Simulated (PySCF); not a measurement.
# CBrCl₃: core binding energies at several levels of theory, part 2 of 3

PySCF 2.14.0. Atoms count from 0. Earlier steps stand in the parts before.

## Step 8: Core holes by ΔSCF: TPSS, X2C

The job: settings as JSON, then the geometry in Å.

```
{"job": {"kind": "xps", "xc": "TPSS"}, "charge": 0, "multiplicity": 1}
Cl    -0.407893     1.654160    -0.490098
C      0.038202     0.021914     0.012641
Cl     0.146133    -0.051246     1.774699
Cl     1.595494    -0.416684    -0.696566
Br    -1.320487    -1.232424    -0.597962
```

With the program's defaults for keys left out, this is: delta-SCF UKS TPSS, pcX-2 on the ionised atom, pcseg-1 elsewhere, spin-free X2C.

The log of the run:

```text
ground state, core basis on atom 0 (Cl), 137 functions
  cycle   1  E = -4021.14264240  |g| = 6.14e-01
  cycle   2  E = -4020.62854040  |g| = 1.64e+00
  cycle   3  E = -4021.23033217  |g| = 7.78e-02
  cycle   4  E = -4021.23123087  |g| = 4.95e-02
  cycle   5  E = -4021.23183605  |g| = 8.58e-03
  cycle   6  E = -4021.23185770  |g| = 1.94e-03
  cycle   7  E = -4021.23186001  |g| = 3.95e-04
  E(ground) = -4021.23905967 Eh
hole in Cl 1s of atom 0
  cycle   1  E = -3916.05176695  |g| = 5.54e+00
  cycle   2  E = -3915.07180106  |g| = 2.69e+00
  cycle   3  E = -3914.20625474  |g| = 2.16e+00
  cycle   4  E = -3917.28177339  |g| = 2.33e-01
  cycle   5  E = -3917.25702032  |g| = 3.30e-01
  cycle   6  E = -3917.31041330  |g| = 9.03e-02
  cycle   7  E = -3917.31419005  |g| = 2.29e-02
  cycle   8  E = -3917.31449050  |g| = 6.97e-03
  cycle   9  E = -3917.31452389  |g| = 1.26e-03
  cycle  10  E = -3917.31452410  |g| = 2.48e-04
  E(ion) = -3917.32174656 Eh   <S^2> = 0.7512   hole on atom = 1.000   binding energy = 2827.734 eV
hole in Cl 2p of atom 0
  cycle   1  E = -4013.16651342  |g| = 1.67e+00
  cycle   2  E = -4011.75715338  |g| = 1.90e+00
  cycle   3  E = -4013.01782187  |g| = 9.94e-01
  cycle   4  E = -4013.58719438  |g| = 3.16e-01
  cycle   5  E = -4013.62492690  |g| = 1.70e-01
  cycle   6  E = -4013.63875698  |g| = 3.87e-02
  cycle   7  E = -4013.63949432  |g| = 1.55e-02
  cycle   8  E = -4013.63967616  |g| = 2.71e-03
  cycle   9  E = -4013.63968110  |g| = 6.40e-04
  cycle  10  E = -4013.63968413  |g| = 1.25e-04
  E(ion) = -4013.64689624 Eh   <S^2> = 0.7529   hole on atom = 1.001   binding energy = 206.593 eV
  2p3/2 = 205.819 eV   2p1/2 = 207.492 eV
ground state, core basis on atom 1 (C), 126 functions
  cycle   1  E = -4021.05373592  |g| = 4.33e-01
  cycle   2  E = -4021.05140368  |g| = 1.08e-01
  cycle   3  E = -4021.03772786  |g| = 2.63e-01
  cycle   4  E = -4021.05420139  |g| = 7.53e-03
  cycle   5  E = -4021.05421728  |g| = 1.99e-03
  cycle   6  E = -4021.05421728  |g| = 5.32e-04
  cycle   7  E = -4021.05421840  |g| = 5.58e-05
  E(ground) = -4021.06214683 Eh
hole in C 1s of atom 1
  cycle   1  E = -4009.57593675  |g| = 1.54e+00
  cycle   2  E = -4003.79215404  |g| = 3.57e+00
  cycle   3  E = -4009.38509213  |g| = 9.33e-01
  cycle   4  E = -4007.20097133  |g| = 1.67e+00
  cycle   5  E = -4010.11842255  |g| = 3.70e-01
  cycle   6  E = -4010.16817200  |g| = 1.42e-01
  cycle   7  E = -4010.17643689  |g| = 4.49e-02
  cycle   8  E = -4010.17774376  |g| = 1.60e-02
  cycle   9  E = -4010.17790964  |g| = 6.72e-03
  cycle  10  E = -4010.17793409  |g| = 2.43e-03
  cycle  11  E = -4010.17793945  |g| = 5.89e-04
  cycle  12  E = -4010.17793824  |g| = 8.02e-05
  E(ion) = -4010.18578317 Eh   <S^2> = 0.7767   hole on atom = 1.000   binding energy = 295.961 eV
```

Wall time 15 s (1 thread of Arm Neoverse N1, shared host); peak memory 0.45 GiB.

Binding energies by hole, beside the orbital energy of the ground state; the difference holds orbital relaxation and, for a density functional, its self-interaction error:

```csv
hole,stands for,environment,ΔSCF (eV; 2p as the shell's mean),−ε (eV),⟨S²⟩,measured (eV)
Cl1s on Cl0,"Cl0, Cl2, Cl3",chlorine bonded to C,2827.73,2758.4,0.751,–
Cl2p on Cl0,"Cl0, Cl2, Cl3",chlorine bonded to C,206.38,191.9,0.753,–
C1s on C1,C1,fully substituted sp3 carbon bonded to Br and 3 Cl,295.96,278.3,0.777,295.91
```

Measured: gas; Wang, Chong, Molecules 2025, 30, 2887 (The role of exchange energy in modeling core-electron binding energies of strongly polar bonds).

Each hole run stands for the others of its class of like atoms.

With the spin-orbit splitting: Cl0 2p3/2 205.82, 2p1/2 207.49 eV. The table gives each 2p level as the mean over the whole 2p shell (two parts 2p3/2, one part 2p1/2), which differs a little from the single hole in the log.

## Step 9: Core-electron binding energies: HF, X2C

Settings changed since step 8:

```diff
@@ -1,2 +1,2 @@
-{"job": {"kind": "xps", "xc": "TPSS"}, "charge": 0, "multiplicity": 1}
+{"job": {"kind": "xps", "xc": "HF"}, "charge": 0, "multiplicity": 1}
 Cl    -0.407893     1.654160    -0.490098
```

With the program's defaults for keys left out, this is: delta-SCF UKS HF, pcX-2 on the ionised atom, pcseg-1 elsewhere, spin-free X2C.

The log of the run:

```text
ground state, core basis on atom 0 (Cl), 137 functions
  cycle   1  E = -4016.82262938  |g| = 9.38e-01
  cycle   2  E = -4016.84402189  |g| = 1.03e+00
  cycle   3  E = -4017.08028022  |g| = 6.54e-02
  cycle   4  E = -4017.08269376  |g| = 1.37e-02
  cycle   5  E = -4017.08285808  |g| = 2.78e-03
  cycle   6  E = -4017.08286227  |g| = 7.22e-04
  cycle   7  E = -4017.08286253  |g| = 1.38e-04
  E(ground) = -4017.08286253 Eh
hole in Cl 1s of atom 0
  cycle   1  E = -3911.82820270  |g| = 5.42e+00
  cycle   2  E = -3912.91281901  |g| = 1.17e+00
  cycle   3  E = -3913.04805373  |g| = 1.33e-01
  cycle   4  E = -3913.05278279  |g| = 3.90e-02
  cycle   5  E = -3913.05348688  |g| = 1.29e-02
  cycle   6  E = -3913.05359111  |g| = 3.86e-03
  cycle   7  E = -3913.05361264  |g| = 1.31e-03
  cycle   8  E = -3913.05361604  |g| = 5.80e-04
  cycle   9  E = -3913.05361684  |g| = 3.06e-04
  E(ion) = -3913.05361684 Eh   <S^2> = 0.7532   hole on atom = 1.000   binding energy = 2830.780 eV
hole in Cl 2p of atom 0
  cycle   1  E = -4009.01013096  |g| = 1.63e+00
  cycle   2  E = -4009.40473661  |g| = 5.81e-01
  cycle   3  E = -4009.46634242  |g| = 5.24e-02
  cycle   4  E = -4009.46760053  |g| = 3.48e-02
  cycle   5  E = -4009.46827085  |g| = 1.10e-02
  cycle   6  E = -4009.46844014  |g| = 5.56e-03
  cycle   7  E = -4009.46850471  |g| = 2.32e-03
  cycle   8  E = -4009.46851946  |g| = 9.77e-04
  cycle   9  E = -4009.46852242  |g| = 3.35e-04
  E(ion) = -4009.46852242 Eh   <S^2> = 0.7675   hole on atom = 1.001   binding energy = 207.197 eV
  2p3/2 = 206.628 eV   2p1/2 = 208.234 eV
ground state, core basis on atom 1 (C), 126 functions
  cycle   1  E = -4016.91426130  |g| = 4.53e-02
  cycle   2  E = -4016.91459748  |g| = 2.08e-02
  cycle   3  E = -4016.91468678  |g| = 9.49e-03
  cycle   4  E = -4016.91471034  |g| = 9.22e-04
  cycle   5  E = -4016.91471088  |g| = 3.81e-04
  E(ground) = -4016.91471088 Eh
hole in C 1s of atom 1
  cycle   1  E = -4005.41186079  |g| = 1.51e+00
  cycle   2  E = -4005.31835855  |g| = 1.40e+00
  cycle   3  E = -4005.99829429  |g| = 2.08e-01
  cycle   4  E = -4006.01986978  |g| = 5.08e-02
  cycle   5  E = -4006.02242065  |g| = 2.63e-02
  cycle   6  E = -4006.02481518  |g| = 2.13e-02
  cycle   7  E = -4006.03040955  |g| = 5.10e-02
  cycle   8  E = -4006.02823110  |g| = 3.45e-02
  cycle   9  E = -4006.02737470  |g| = 4.17e-02
  cycle  10  E = -4006.02736672  |g| = 3.60e-02
  cycle  11  E = -4006.02954804  |g| = 2.03e-02
  cycle  12  E = -4006.03645787  |g| = 5.57e-02
  cycle  13  E = -4006.02820281  |g| = 1.97e-02
  cycle  14  E = -4006.02795787  |g| = 3.50e-02
  cycle  15  E = -4006.02786005  |g| = 2.80e-02
  cycle  16  E = -4006.02761992  |g| = 1.71e-02
  cycle  17  E = -4006.02809561  |g| = 9.48e-03
  cycle  18  E = -4006.02810639  |g| = 8.27e-03
  cycle  19  E = -4006.02809328  |g| = 8.10e-03
  cycle  20  E = -4006.02770986  |g| = 1.52e-03
  cycle  21  E = -4006.02770029  |g| = 1.39e-03
  cycle  22  E = -4006.02769722  |g| = 5.43e-04
  cycle  23  E = -4006.02769698  |g| = 2.84e-04
  E(ion) = -4006.02769698 Eh   <S^2> = 0.9908   hole on atom = 1.000   binding energy = 296.251 eV
```

Run time: 26 s. Hardware: 1 thread of Arm Neoverse N1, shared host; peak memory 0.5 GiB.

Binding energies by hole, beside the orbital energy of the ground state; the difference holds orbital relaxation and, for a density functional, its self-interaction error:

```csv
hole,stands for,environment,ΔSCF (eV; 2p as the shell's mean),−ε (eV),⟨S²⟩,measured (eV)
Cl1s on Cl0,"Cl0, Cl2, Cl3",chlorine bonded to C,2830.78,2864.1,0.753,–
Cl2p on Cl0,"Cl0, Cl2, Cl3",chlorine bonded to C,207.16,219.6,0.768,–
C1s on C1,C1,fully substituted sp3 carbon bonded to Br and 3 Cl,296.25 (doubtful),313.0,0.991,295.91
```

Measured: gas; Wang, Chong, Molecules 2025, 30, 2887 (The role of exchange energy in modeling core-electron binding energies of strongly polar bonds).

Each hole run stands for the others of its class of like atoms.

Doubtful: the ion did not converge, its hole moved, or its ⟨S²⟩ is well above 0.75.

With the spin-orbit splitting: Cl0 2p3/2 206.63, 2p1/2 208.23 eV. The table gives each 2p level as the mean over the whole 2p shell (two parts 2p3/2, one part 2p1/2), which differs a little from the single hole in the log.

## Step 10: Core-electron binding energies: CAM-B3LYP, X2C

Settings changed since step 9:

```diff
@@ -1,2 +1,2 @@
-{"job": {"kind": "xps", "xc": "HF"}, "charge": 0, "multiplicity": 1}
+{"job": {"kind": "xps", "xc": "CAM-B3LYP"}, "charge": 0, "multiplicity": 1}
 Cl    -0.407893     1.654160    -0.490098
```

Level: delta-SCF UKS CAM-B3LYP, pcX-2 on the ionised atom, pcseg-1 elsewhere, spin-free X2C.

The log of the run:

```text
ground state, core basis on atom 0 (Cl), 137 functions
  cycle   1  E = -4021.21082527  |g| = 8.71e-01
  cycle   2  E = -4020.82358670  |g| = 1.65e+00
  cycle   3  E = -4021.41413641  |g| = 7.24e-02
  cycle   4  E = -4021.41533402  |g| = 1.57e-02
  cycle   5  E = -4021.41538619  |g| = 3.10e-03
  cycle   6  E = -4021.41538917  |g| = 8.01e-04
  cycle   7  E = -4021.41539008  |g| = 2.13e-04
  E(ground) = -4021.41897421 Eh
hole in Cl 1s of atom 0
  cycle   1  E = -3916.24234351  |g| = 5.52e+00
  cycle   2  E = -3916.93139042  |g| = 2.00e+00
  cycle   3  E = -3917.37325549  |g| = 5.47e-01
  cycle   4  E = -3917.45988210  |g| = 2.67e-01
  cycle   5  E = -3917.49223493  |g| = 7.76e-02
  cycle   6  E = -3917.49488074  |g| = 7.39e-03
  cycle   7  E = -3917.49493102  |g| = 2.43e-03
  cycle   8  E = -3917.49493467  |g| = 6.13e-04
  cycle   9  E = -3917.49493445  |g| = 2.41e-04
  E(ion) = -3917.49859069 Eh   <S^2> = 0.7514   hole on atom = 1.000   binding energy = 2827.818 eV
hole in Cl 2p of atom 0
  cycle   1  E = -4013.33130374  |g| = 1.66e+00
  cycle   2  E = -4013.49902937  |g| = 1.10e+00
  cycle   3  E = -4013.77566370  |g| = 2.09e-01
  cycle   4  E = -4013.78979443  |g| = 1.32e-01
  cycle   5  E = -4013.79781446  |g| = 2.25e-02
  cycle   6  E = -4013.79807259  |g| = 2.60e-03
  cycle   7  E = -4013.79808095  |g| = 1.12e-03
  cycle   8  E = -4013.79808552  |g| = 3.63e-04
  E(ion) = -4013.80171002 Eh   <S^2> = 0.7536   hole on atom = 1.001   binding energy = 207.276 eV
  2p3/2 = 206.535 eV   2p1/2 = 208.197 eV
ground state, core basis on atom 1 (C), 126 functions
  cycle   1  E = -4021.23613544  |g| = 5.20e-02
  cycle   2  E = -4021.23595619  |g| = 4.25e-02
  cycle   3  E = -4021.23628788  |g| = 2.02e-02
  cycle   4  E = -4021.23638447  |g| = 9.56e-04
  cycle   5  E = -4021.23638046  |g| = 1.73e-04
  E(ground) = -4021.23987345 Eh
hole in C 1s of atom 1
  cycle   1  E = -4009.75212656  |g| = 1.53e+00
  cycle   2  E = -4008.39096233  |g| = 2.35e+00
  cycle   3  E = -4010.30078764  |g| = 3.34e-01
  cycle   4  E = -4010.34527095  |g| = 1.09e-01
  cycle   5  E = -4010.35064553  |g| = 1.22e-02
  cycle   6  E = -4010.35078742  |g| = 5.61e-03
  cycle   7  E = -4010.35086800  |g| = 2.65e-03
  cycle   8  E = -4010.35089726  |g| = 8.54e-04
  cycle   9  E = -4010.35089538  |g| = 1.92e-04
  E(ion) = -4010.35440654 Eh   <S^2> = 0.7805   hole on atom = 1.000   binding energy = 296.209 eV
```

It took 34 s on 1 thread of Arm Neoverse N1, shared host; peak memory 0.59 GiB.

The holes in one table. −ε is the ground-state orbital energy:

```csv
hole,stands for,environment,ΔSCF (eV; 2p as the shell's mean),−ε (eV),⟨S²⟩,measured (eV)
Cl1s on Cl0,"Cl0, Cl2, Cl3",chlorine bonded to C,2827.82,2775.0,0.751,–
Cl2p on Cl0,"Cl0, Cl2, Cl3",chlorine bonded to C,207.09,199.3,0.754,–
C1s on C1,C1,fully substituted sp3 carbon bonded to Br and 3 Cl,296.21,285.7,0.781,295.91
```

Measured: gas; Wang, Chong, Molecules 2025, 30, 2887 (The role of exchange energy in modeling core-electron binding energies of strongly polar bonds).

Each hole run stands for the others of its class of like atoms.

With the spin-orbit splitting: Cl0 2p3/2 206.53, 2p1/2 208.20 eV. The table gives each 2p level as the mean over the whole 2p shell (two parts 2p3/2, one part 2p1/2), which differs a little from the single hole in the log.

## Step 11: X-ray photoelectron lines: SCAN, X2C

Settings changed since step 10:

```diff
@@ -1,2 +1,2 @@
-{"job": {"kind": "xps", "xc": "CAM-B3LYP"}, "charge": 0, "multiplicity": 1}
+{"job": {"kind": "xps", "basis": "pcX-1"}, "charge": 0, "multiplicity": 1}
 Cl    -0.407893     1.654160    -0.490098
```

With the program's defaults for keys left out, this is: delta-SCF UKS SCAN, pcX-1 on the ionised atom, pcseg-1 elsewhere, spin-free X2C.

The log of the run:

```text
ground state, core basis on atom 0 (Cl), 117 functions
  cycle   1  E = -4021.25965373  |g| = 5.67e-01
  cycle   2  E = -4020.87761282  |g| = 1.42e+00
  cycle   3  E = -4021.33971266  |g| = 5.10e-02
  cycle   4  E = -4021.34013972  |g| = 3.10e-02
  cycle   5  E = -4021.34038812  |g| = 5.73e-03
  cycle   6  E = -4021.34039269  |g| = 1.98e-03
  cycle   7  E = -4021.34039518  |g| = 2.18e-04
  E(ground) = -4021.48144854 Eh
hole in Cl 1s of atom 0
  cycle   1  E = -3916.09877205  |g| = 5.47e+00
  cycle   2  E = -3915.51035707  |g| = 2.43e+00
  cycle   3  E = -3915.70484353  |g| = 1.63e+00
  cycle   4  E = -3917.25644199  |g| = 4.45e-01
  cycle   5  E = -3917.30299112  |g| = 3.00e-01
  cycle   6  E = -3917.34758658  |g| = 3.73e-02
  cycle   7  E = -3917.34825119  |g| = 1.35e-02
  cycle   8  E = -3917.34836161  |g| = 6.10e-03
  cycle   9  E = -3917.34838795  |g| = 1.51e-03
  cycle  10  E = -3917.34838608  |g| = 5.11e-04
  cycle  11  E = -3917.34838812  |g| = 1.88e-04
  E(ion) = -3917.49495681 Eh   <S^2> = 0.7534   hole on atom = 1.000   binding energy = 2829.617 eV
hole in Cl 2p of atom 0
  cycle   1  E = -4013.23136627  |g| = 1.69e+00
  cycle   2  E = -4012.13219851  |g| = 1.68e+00
  cycle   3  E = -4013.03918166  |g| = 1.03e+00
  cycle   4  E = -4013.66162488  |g| = 2.46e-01
  cycle   5  E = -4013.68879660  |g| = 1.37e-01
  cycle   6  E = -4013.69795141  |g| = 3.02e-02
  cycle   7  E = -4013.69844981  |g| = 1.29e-02
  cycle   8  E = -4013.69857518  |g| = 2.32e-03
  cycle   9  E = -4013.69857689  |g| = 6.17e-04
  cycle  10  E = -4013.69857800  |g| = 2.28e-04
  E(ion) = -4013.84621475 Eh   <S^2> = 0.7525   hole on atom = 1.001   binding energy = 207.765 eV
  2p3/2 = 207.139 eV   2p1/2 = 208.783 eV
ground state, core basis on atom 1 (C), 105 functions
  cycle   1  E = -4021.16198456  |g| = 2.85e-02
  cycle   2  E = -4021.16170342  |g| = 4.11e-02
  cycle   3  E = -4021.16207740  |g| = 1.30e-02
  cycle   4  E = -4021.16211622  |g| = 4.05e-03
  cycle   5  E = -4021.16212406  |g| = 8.38e-04
  cycle   6  E = -4021.16212906  |g| = 8.18e-05
  E(ground) = -4021.31407414 Eh
hole in C 1s of atom 1
  cycle   1  E = -4009.67807040  |g| = 1.53e+00
  cycle   2  E = -4006.15858779  |g| = 3.02e+00
  cycle   3  E = -4010.06791846  |g| = 5.74e-01
  cycle   4  E = -4010.10948347  |g| = 4.77e-01
  cycle   5  E = -4010.26935424  |g| = 1.49e-01
  cycle   6  E = -4010.27993191  |g| = 3.39e-02
  cycle   7  E = -4010.28075326  |g| = 9.63e-03
  cycle   8  E = -4010.28082993  |g| = 4.49e-03
  cycle   9  E = -4010.28086262  |g| = 2.02e-03
  cycle  10  E = -4010.28087027  |g| = 1.09e-03
  cycle  11  E = -4010.28087021  |g| = 3.82e-04
  E(ion) = -4010.42232445 Eh   <S^2> = 0.7997   hole on atom = 1.000   binding energy = 296.380 eV
```

Wall time 12 s (1 thread of Arm Neoverse N1, shared host); peak memory 0.36 GiB.

Binding energies by hole, beside the orbital energy of the ground state; the difference holds orbital relaxation and, for a density functional, its self-interaction error:

```csv
hole,stands for,environment,ΔSCF (eV; 2p as the shell's mean),−ε (eV),⟨S²⟩,measured (eV)
Cl1s on Cl0,"Cl0, Cl2, Cl3",chlorine bonded to C,2829.62,2764.8,0.753,–
Cl2p on Cl0,"Cl0, Cl2, Cl3",chlorine bonded to C,207.69,194.6,0.753,–
C1s on C1,C1,fully substituted sp3 carbon bonded to Br and 3 Cl,296.38,280.1,0.800,295.91
```

Measured: gas; Wang, Chong, Molecules 2025, 30, 2887 (The role of exchange energy in modeling core-electron binding energies of strongly polar bonds).

Each hole run stands for the others of its class of like atoms.

With the spin-orbit splitting: Cl0 2p3/2 207.14, 2p1/2 208.78 eV. The table gives each 2p level as the mean over the whole 2p shell (two parts 2p3/2, one part 2p1/2), which differs a little from the single hole in the log.

## Step 12: Core holes by ΔSCF: SCAN, X2C

Settings changed since step 11:

```diff
@@ -1,2 +1,2 @@
-{"job": {"kind": "xps", "basis": "pcX-1"}, "charge": 0, "multiplicity": 1}
+{"job": {"kind": "xps", "basis": "cc-pCVTZ"}, "charge": 0, "multiplicity": 1}
 Cl    -0.407893     1.654160    -0.490098
```

Method: delta-SCF UKS SCAN, cc-pCVTZ on the ionised atom, pcseg-1 elsewhere, spin-free X2C.

The log of the run:

```text
ground state, core basis on atom 0 (Cl), 136 functions
  cycle   1  E = -4021.14955972  |g| = 5.53e-01
  cycle   2  E = -4020.79022297  |g| = 1.38e+00
  cycle   3  E = -4021.22517396  |g| = 6.48e-02
  cycle   4  E = -4021.22589722  |g| = 3.28e-02
  cycle   5  E = -4021.22613824  |g| = 5.13e-03
  cycle   6  E = -4021.22614545  |g| = 2.21e-03
  cycle   7  E = -4021.22613980  |g| = 4.60e-04
  E(ground) = -4021.36697127 Eh
hole in Cl 1s of atom 0
  cycle   1  E = -3916.04699245  |g| = 5.20e+00
  cycle   2  E = -3915.12283025  |g| = 2.56e+00
  cycle   3  E = -3914.56889307  |g| = 2.00e+00
  cycle   4  E = -3917.25748856  |g| = 2.42e-01
  cycle   5  E = -3917.24288153  |g| = 2.96e-01
  cycle   6  E = -3917.28405179  |g| = 8.11e-02
  cycle   7  E = -3917.28692850  |g| = 2.15e-02
  cycle   8  E = -3917.28717995  |g| = 9.43e-03
  cycle   9  E = -3917.28723681  |g| = 2.37e-03
  cycle  10  E = -3917.28724320  |g| = 1.10e-03
  cycle  11  E = -3917.28724171  |g| = 4.10e-04
  E(ion) = -3917.43441452 Eh   <S^2> = 0.7541   hole on atom = 1.000   binding energy = 2828.149 eV
hole in Cl 2p of atom 0
  cycle   1  E = -4013.11889644  |g| = 1.72e+00
  cycle   2  E = -4011.74981402  |g| = 1.83e+00
  cycle   3  E = -4013.00279888  |g| = 9.55e-01
  cycle   4  E = -4013.53585107  |g| = 3.22e-01
  cycle   5  E = -4013.57543952  |g| = 1.72e-01
  cycle   6  E = -4013.58928296  |g| = 3.15e-02
  cycle   7  E = -4013.58969230  |g| = 1.25e-02
  cycle   8  E = -4013.58979421  |g| = 3.90e-03
  cycle   9  E = -4013.58980523  |g| = 1.07e-03
  cycle  10  E = -4013.58980350  |g| = 3.12e-04
  E(ion) = -4013.73606920 Eh   <S^2> = 0.7527   hole on atom = 1.001   binding energy = 207.647 eV
  2p3/2 = 207.064 eV   2p1/2 = 208.694 eV
ground state, core basis on atom 1 (C), 124 functions
  cycle   1  E = -4021.19634537  |g| = 4.50e-02
  cycle   2  E = -4021.19470732  |g| = 9.33e-02
  cycle   3  E = -4021.19682615  |g| = 1.17e-02
  cycle   4  E = -4021.19685205  |g| = 3.64e-03
  cycle   5  E = -4021.19685734  |g| = 9.82e-04
  cycle   6  E = -4021.19685697  |g| = 1.43e-04
  E(ground) = -4021.34815951 Eh
hole in C 1s of atom 1
  cycle   1  E = -4009.70978931  |g| = 1.52e+00
  cycle   2  E = -4005.99536496  |g| = 3.11e+00
  cycle   3  E = -4010.11431626  |g| = 5.51e-01
  cycle   4  E = -4010.14317383  |g| = 4.77e-01
  cycle   5  E = -4010.30034541  |g| = 1.47e-01
  cycle   6  E = -4010.31034046  |g| = 3.40e-02
  cycle   7  E = -4010.31115648  |g| = 1.07e-02
  cycle   8  E = -4010.31125816  |g| = 5.06e-03
  cycle   9  E = -4010.31129234  |g| = 2.40e-03
  cycle  10  E = -4010.31130386  |g| = 9.36e-04
  cycle  11  E = -4010.31130664  |g| = 5.00e-04
  E(ion) = -4010.45262386 Eh   <S^2> = 0.8049   hole on atom = 1.000   binding energy = 296.483 eV
```

Wall time 15 s (1 thread of Arm Neoverse N1, shared host); peak memory 0.36 GiB.

Binding energies by hole, beside the orbital energy of the ground state; the difference holds orbital relaxation and, for a density functional, its self-interaction error:

```csv
hole,stands for,environment,ΔSCF (eV; 2p as the shell's mean),−ε (eV),⟨S²⟩,measured (eV)
Cl1s on Cl0,"Cl0, Cl2, Cl3",chlorine bonded to C,2828.15,2763.1,0.754,–
Cl2p on Cl0,"Cl0, Cl2, Cl3",chlorine bonded to C,207.61,194.6,0.753,–
C1s on C1,C1,fully substituted sp3 carbon bonded to Br and 3 Cl,296.48,280.2,0.805,295.91
```

Measured: gas; Wang, Chong, Molecules 2025, 30, 2887 (The role of exchange energy in modeling core-electron binding energies of strongly polar bonds).

Each hole run stands for the others of its class of like atoms.

With the spin-orbit splitting: Cl0 2p3/2 207.06, 2p1/2 208.69 eV. The table gives each 2p level as the mean over the whole 2p shell (two parts 2p3/2, one part 2p1/2), which differs a little from the single hole in the log.

(Continued in part 3 of 3.)
